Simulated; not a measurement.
# C2H3F2GaSi: one molecule under many settings, part 2 of 2

Gaussian basis; the settings change from run to run. Earlier steps stand in the parts before.

**7. r2SCANh/cc-pVDZ**

This run has multiplicity 3, restricted open-shell orbitals, coordinates scaled by 1.25, relativity set to none, the search for lower states set to full.

The input, in.yaml:

```yaml
crystal:
  periodic: [false, false, false]
  atoms:
    - {symbol: C, position_ang: [1.664174, -2.693993, -0.409204]}
    - {symbol: C, position_ang: [1.178093, -1.290389, -0.673791]}
    - {symbol: Si, position_ang: [0.276531, 0.791319, -0.840868]}
    - {symbol: F, position_ang: [-0.542003, 0.955583, -2.649067]}
    - {symbol: F, position_ang: [1.772322, 2.105961, -0.804465]}
    - {symbol: Ga, position_ang: [-1.725876, 1.272936, 1.372284]}
    - {symbol: H, position_ang: [2.108865, -3.932661, -0.195856]}
    - {symbol: H, position_ang: [-3.607132, 0.791613, 1.111165]}
    - {symbol: H, position_ang: [-1.124974, 1.999644, 3.089815]}
basis:
  gaussian: {orbitals: cc-pVDZ}
magnetization: {spin_polarized: false, initial_magnetization: 2}
hamiltonian: {xc: {name: r2SCANh}, pseudopotentials: {relativity: none}}
scf: {lower_state_search: full}
```

Launch:

```console
> dft run in.yaml --threads 4 --pin off --events-out ev --progress --plain --max-ram 10444MiB
```

Log (excerpt; [...] marks lines left out):

```text
Functional definition: r2SCANh
  name "r2SCANh"
  cite "Bursch, Neugebauer, Ehlert & Grimme, J. Chem. Phys. 156, 134105 (2022) doi:10.1063/5.0086040"
  cite "Furness, Kaplan, Ning, Perdew & Sun, J. Phys. Chem. Lett. 11, 8208 (2020) doi:10.1021/acs.jpclett.0c02405"
  cite "Furness, Kaplan, Ning, Perdew & Sun, J. Phys. Chem. Lett. 11, 9248 (2020) doi:10.1021/acs.jpclett.0c03077"
  parent r2scan
[...]
1163 factors; integrals over basis functions are off by at most 1.1e-3 eV
[...]
mean field -67796.01416121 eV, -2491.4575666356 hartree, gradient 5.7e-6 eV, S^2 2.000000; 20 other end points of the search recorded, 0 dependent functions left out
reference -67796.01417656 eV, -2491.4575671995 hartree; 40, 38 occupied and 76, 78 virtual orbitals, 1163 factors
Total energy: -67796.01417656 eV, -2491.4575671995 hartree
```

It took 51 s on 4 threads of Intel Xeon Platinum 8488C, shared host; peak memory 0.66 GiB.

**8. wB97/aug-pcseg-2**

Set apart from the defaults: atoms shaken by 0.15 Å, high accuracy.

The input, in.yaml:

```yaml
crystal:
  periodic: [false, false, false]
  atoms:
    - {symbol: C, position_ang: [1.442736, -2.290870, -0.232012]}
    - {symbol: C, position_ang: [1.172631, -1.036078, -0.914343]}
    - {symbol: Si, position_ang: [0.361316, 0.515364, -0.999563]}
    - {symbol: F, position_ang: [-0.651119, 0.519176, -2.067525]}
    - {symbol: F, position_ang: [1.801450, 1.654852, -0.829377]}
    - {symbol: Ga, position_ang: [-1.376912, 1.174238, 1.231144]}
    - {symbol: H, position_ang: [1.750618, -3.314024, -0.147919]}
    - {symbol: H, position_ang: [-3.151161, 0.833839, 1.065240]}
    - {symbol: H, position_ang: [-0.968401, 1.790292, 2.415303]}
basis:
  gaussian: {orbitals: aug-pcseg-2}
hamiltonian: {xc: {name: wB97}}
accuracy: high
output: {forces: true}
```

Same command.

Log (excerpt; [...] marks lines left out):

```text
Functional definition: wB97
  name "wB97"
  cite "Chai & Head-Gordon, J. Chem. Phys. 128, 084106 (2008) doi:10.1063/1.2834918"
  cite "Becke, J. Chem. Phys. 107, 8554 (1997) doi:10.1063/1.475007"
[...]
  # The coefficients of nought are those of the uniform gas.
[...]
      + integral(e_c_pw_opposite_spin*poly(b97_u_opposite, 1, cos1, cos2, cos3, cos4))
5516 factors; integrals over basis functions are off by at most 4.3e-9 eV
1486 factors; integrals over basis functions are off by at most 2.0e-9 eV
[...]
mean field -67816.33796894 eV, -2492.2044527936 hartree, gradient 8.2e-8 eV, S^2 0.000000; 0 other end points of the search recorded, 0 dependent functions left out
[...]
reference -67816.33796640 eV, -2492.2044527002 hartree; 39, 39 occupied and 323, 323 virtual orbitals, 5516 factors
Total energy: -67816.33796640 eV, -2492.2044527002 hartree
Atom 0 at     1.442736    -2.290870    -0.232012 Å, force    -2.459221    11.485168    -6.699679 eV/Å
Atom 1 at     1.172631    -1.036078    -0.914343 Å, force     3.202215   -13.013089     6.248398 eV/Å
Atom 2 at     0.361316     0.515364    -0.999563 Å, force     4.018298     3.811275     7.879885 eV/Å
Atom 3 at    -0.651119     0.519176    -2.067525 Å, force    -3.083259     0.444074    -5.009879 eV/Å
Atom 4 at     1.801450     1.654852    -0.829377 Å, force    -3.259471    -2.175782    -1.105294 eV/Å
Atom 5 at    -1.376912     1.174238     1.231144 Å, force    -1.873119    -2.177392    -4.407869 eV/Å
Atom 6 at     1.750618    -3.314024    -0.147919 Å, force     0.067190    -0.118845     0.275942 eV/Å
Atom 7 at    -3.151161     0.833839     1.065240 Å, force     2.263115     0.325086     0.040227 eV/Å
Atom 8 at    -0.968401     1.790292     2.415303 Å, force     1.124251     1.419506     2.778269 eV/Å
Dipole moment:    -0.141946    -0.452838     0.162073 e Å
```

Run time: 61 s. Hardware: 4 threads of Intel Xeon Platinum 8488C, shared host; peak memory 5.6 GiB.

Largest force 14.786 eV/Å, dipole 2.41 D.

**9. B2PLYP/def2-mTZVP**

Set apart from the defaults: charge +1, multiplicity 2, density fitting with def2-universal-jkfit, a point charge of 1.00 e beside it, relativity set to none.

The input, in.yaml:

```yaml
crystal:
  periodic: [false, false, false]
  atoms:
    - {symbol: C, position_ang: [1.331339, -2.155195, -0.327364]}
    - {symbol: C, position_ang: [0.942474, -1.032311, -0.539033]}
    - {symbol: Si, position_ang: [0.221224, 0.633056, -0.672694]}
    - {symbol: F, position_ang: [-0.433602, 0.764466, -2.119253]}
    - {symbol: F, position_ang: [1.417857, 1.684769, -0.643572]}
    - {symbol: Ga, position_ang: [-1.380701, 1.018349, 1.097827]}
    - {symbol: H, position_ang: [1.687092, -3.146129, -0.156685]}
    - {symbol: H, position_ang: [-2.885705, 0.633290, 0.888932]}
    - {symbol: H, position_ang: [-0.899979, 1.599716, 2.471852]}
basis:
  gaussian: {orbitals: def2-mTZVP, fitting: {mean_field: def2-universal-jkfit}, point_charges: [{charge: 1.00, position_ang: [6.373, -0.521, -0.670]}]}
total_charge: 1
magnetization: {spin_polarized: true, initial_magnetization: 1}
hamiltonian: {xc: {name: B2PLYP}, pseudopotentials: {relativity: none}}
output: {forces: true}
```

The command is unchanged.

Log (excerpt; [...] marks lines left out):

```text
Functional definition: B2PLYP
  name "B2PLYP"
  cite "Grimme, J. Chem. Phys. 124, 034108 (2006) doi:10.1063/1.2148954"
  cite "Becke, Phys. Rev. A 38, 3098 (1988) doi:10.1103/PhysRevA.38.3098"
  cite "Lee, Yang & Parr, Phys. Rev. B 37, 785 (1988) doi:10.1103/PhysRevB.37.785"
[...]
752 factors; integrals over basis functions are off by at most 1.6e0 eV
[...]
mean field -67776.77937165 eV, -2490.7507011572 hartree, gradient 2.4e-6 eV, S^2 0.768042; 8 other end points of the search recorded, 0 dependent functions left out
18 core orbitals not correlated: weight in the atoms' cores, before any rotation towards them, 1.000 or more for the frozen orbitals, at most 0.000 for the correlated occupied ones
reference -67776.77955576 eV, -2490.7507079228 hartree; 21, 20 occupied and 104, 105 virtual orbitals, 752 factors
second order -30.46356505 eV of doubles, -0.00000000 eV of singles
[...]
Total energy: -67785.00471832 eV, -2491.0529770718 hartree
Atom 0 at     1.331339    -2.155195    -0.327364 Å, force     0.204340    -0.872214     0.293087 eV/Å
Atom 1 at     0.942474    -1.032311    -0.539033 Å, force    -0.965826     1.484889     0.481034 eV/Å
Atom 2 at     0.221224     0.633056    -0.672694 Å, force     2.561567    -0.913549    -3.397490 eV/Å
Atom 3 at    -0.433602     0.764466    -2.119253 Å, force    -0.345146     0.159590     1.028537 eV/Å
Atom 4 at     1.417857     1.684769    -0.643572 Å, force    -0.639890    -0.015183     0.612917 eV/Å
Atom 5 at    -1.380701     1.018349     1.097827 Å, force    -1.952454     0.419419     2.145133 eV/Å
Atom 6 at     1.687092    -3.146129    -0.156685 Å, force     0.006504    -0.107664    -0.101105 eV/Å
Atom 7 at    -2.885705     0.633290     0.888932 Å, force     0.150818    -0.232279    -0.745555 eV/Å
Atom 8 at    -0.899979     1.599716     2.471852 Å, force     0.738958     0.050331    -0.276611 eV/Å
Dipole moment:    -0.510860    -0.476207     0.755725 e Å
```

Run time: 16 s. Hardware: 4 threads of Intel Xeon Platinum 8488C, shared host; peak memory 0.66 GiB.

Largest force 4.352 eV/Å, ⟨S²⟩ 0.768.

**10. LC-wPBE/def2-mTZVP**

Options: atoms shaken by 0.03 Å, high accuracy.

The input, in.yaml:

```yaml
crystal:
  periodic: [false, false, false]
  atoms:
    - {symbol: C, position_ang: [1.328976, -2.178141, -0.365541]}
    - {symbol: C, position_ang: [0.990747, -1.086821, -0.550222]}
    - {symbol: Si, position_ang: [0.176796, 0.605887, -0.672428]}
    - {symbol: F, position_ang: [-0.414029, 0.731025, -2.136265]}
    - {symbol: F, position_ang: [1.408046, 1.683066, -0.672278]}
    - {symbol: Ga, position_ang: [-1.390794, 1.043525, 1.076231]}
    - {symbol: H, position_ang: [1.663632, -3.143360, -0.218527]}
    - {symbol: H, position_ang: [-2.938493, 0.656810, 0.910956]}
    - {symbol: H, position_ang: [-0.879178, 1.582984, 2.406827]}
basis:
  gaussian: {orbitals: def2-mTZVP}
hamiltonian: {xc: {name: LC-wPBE}}
accuracy: high
output: {forces: true}
```

Same command.

Log (excerpt; [...] marks lines left out):

```text
Functional definition: LC-wPBE
  name "LC-wPBE"
  cite "Vydrov & Scuseria, J. Chem. Phys. 125, 234109 (2006) doi:10.1063/1.2409292"
  cite "Heyd & Scuseria, J. Chem. Phys. 120, 7274 (2004) doi:10.1063/1.1668634"
  cite "Ernzerhof & Perdew, J. Chem. Phys. 109, 3313 (1998) doi:10.1063/1.476928"
  cite "Perdew, Burke & Ernzerhof, Phys. Rev. Lett. 77, 3865 (1996) doi:10.1103/PhysRevLett.77.3865"
  parent pbe
[...]
2754 factors; integrals over basis functions are off by at most 1.7e-8 eV
723 factors; integrals over basis functions are off by at most 7.8e-9 eV
[...]
mean field -67802.21082867 eV, -2491.6852899645 hartree, gradient 6.1e-8 eV, S^2 0.000000; 0 other end points of the search recorded, 0 dependent functions left out
[...]
reference -67802.21082867 eV, -2491.6852899645 hartree; 39, 39 occupied and 104, 104 virtual orbitals, 2754 factors
Total energy: -67802.21082867 eV, -2491.6852899645 hartree
Atom 0 at     1.328976    -2.178141    -0.365541 Å, force     1.220820    -3.552683     0.577852 eV/Å
Atom 1 at     0.990747    -1.086821    -0.550222 Å, force    -2.362176     5.883594    -0.735133 eV/Å
Atom 2 at     0.176796     0.605887    -0.672428 Å, force     1.813380    -0.365064     0.293402 eV/Å
Atom 3 at    -0.414029     0.731025    -2.136265 Å, force    -0.462901    -0.014170    -0.589060 eV/Å
Atom 4 at     1.408046     1.683066    -0.672278 Å, force    -0.691054    -0.493256     0.190803 eV/Å
Atom 5 at    -1.390794     1.043525     1.076231 Å, force    -0.849028    -0.455972    -0.353980 eV/Å
Atom 6 at     1.663632    -3.143360    -0.218527 Å, force     0.480660    -1.428613     0.211714 eV/Å
Atom 7 at    -2.938493     0.656810     0.910956 Å, force     0.687412     0.203699     0.002920 eV/Å
Atom 8 at    -0.879178     1.582984     2.406827 Å, force     0.162887     0.222465     0.401483 eV/Å
Dipole moment:    -0.246924    -0.280310     0.413602 e Å
```

Run time: 5.5 s. Hardware: 4 threads of Intel Xeon Platinum 8488C, shared host; peak memory 0.66 GiB.

Largest force 6.383 eV/Å, dipole 2.68 D.

**11. All runs side by side**

| level | charge | multiplicity | geometry | functions | energy (eV) | time |
| --- | --- | --- | --- | --- | --- | --- |
| r2SCAN50/cc-pVTZ | 1 | 2 | relaxed | 239 | -67799.761 | 10 s |
| rPW86-PBE/x2c-TZVPPall | -1 | 2 | shaken | 256 | -68392.182 | 9.5 s |
| r2SCANh/STO-3G | 0 | 1 | shaken, point charge | 50 | -66995.508 | 26 s |
| LC-wPBE/def2-TZVPP | 0 | 1 | relaxed | 256 | -67803.245 | 1.6 s |
| PBE0/def2-TZVPP | 0 | 1 | relaxed, point charge | 256 | -67799.466 | 8 s |
| r2SCANh/cc-pVDZ | 0 | 3 | scaled | 116 | -67796.014 | 51 s |
| wB97/aug-pcseg-2 | 0 | 1 | shaken | 362 | -67816.338 | 61 s |
| B2PLYP/def2-mTZVP | 1 | 2 | relaxed, point charge | 143 | -67785.005 | 16 s |
| LC-wPBE/def2-mTZVP | 0 | 1 | shaken | 143 | -67802.211 | 5.5 s |

**12. Results**

This closing draws on all 2 parts.

| quantity | value |
| --- | --- |
| runs | 9 |
| quickest | LC-wPBE/def2-TZVPP, 1.6 s |
| slowest | wB97/aug-pcseg-2, 61 s |

**Reading.** The runs differ in state or geometry as well as level, so their energies can't be set against each other. wB97/aug-pcseg-2 took 39 times as long as LC-wPBE/def2-TZVPP. The jobs differ in tasks and options as well as level.
